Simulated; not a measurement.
BIr:

```
Ir B
1.0
     3.04211    0.00000    0.00000
    -1.52105    2.63454    0.00000
     0.00000    0.00000    2.70297
Ir B
1 1
Cartesian
  1.5211 0.8782 0.0000
  0.0000 0.0000 1.3515
```

The cell comes from a database or a generator and needn't be the stable form of this composition.

| Item | Value |
| --- | --- |
| Program | unnamed code |
| Task | relaxation of cell and atoms |
| Functional | PBEsol0 |
| Potentials or basis | built-in PAW |
| Cutoff | 420 eV (not typed: the program's choice for these potentials) |
| k mesh | 5 × 5 × 5 |
| Occupations | fermi-dirac, width 0.05 eV |
| Spin | no spin polarisation |

At the start: volume 10.83 Å³/atom.

Where does the relaxation end?

It ends after 6 steps and the volume is 10.42 Å³/atom (-3.8 %); space group P-6m2 (No. 187, to 0.05 Å).

Step by step:
```
step  energy change (eV)  largest force (eV/Å)  volume (Å³)
   1              0.0000                0.0000        21.66
   2             -0.0276                0.0000        20.52
   3             -0.0330                0.0000        20.87
   4             -0.0332                0.0000        20.86
   5             -0.0333                0.0000        20.85
   6             -0.0327                0.0000        20.85
```

Final structure:
```cif
data_structure
_symmetry_space_group_name_H-M 'P 1'
_symmetry_Int_Tables_number 1
_cell_length_a 2.9991
_cell_length_b 2.9991
_cell_length_c 2.6763
_cell_angle_alpha 90.000
_cell_angle_beta 90.000
_cell_angle_gamma 120.000
_cell_volume 20.85
loop_
_atom_site_label
_atom_site_type_symbol
_atom_site_fract_x
_atom_site_fract_y
_atom_site_fract_z
_atom_site_occupancy
Ir1 Ir 0.66667 0.33333 0.00000 1
B1 B 0.00000 0.00000 0.50000 1
```

Caveat: the k mesh is coarse (spacing up to 0.48 Å⁻¹), so the values aren't converged, least of all with exact exchange; the plane-wave basis is chosen anew once the cell has moved, so the energies of steps on either side of that aren't comparable; the PAW data sets come from PBE, with cores solved anew for the run's functional, which leaves a small shift of forces and pressure.

Cost: a run of the PBEsol0 cell relaxation behind this (2 atoms in its input) took 44 s of wall time on 2 threads of Arm Neoverse V1, with a peak memory of 0.63 GiB. Command: `dft run input.yaml --threads 2 --pin off --max-ram 5632MiB --backend cpu --events-out ev --progress --plain --runs-dir out`. The host was shared, and the program was a development build.
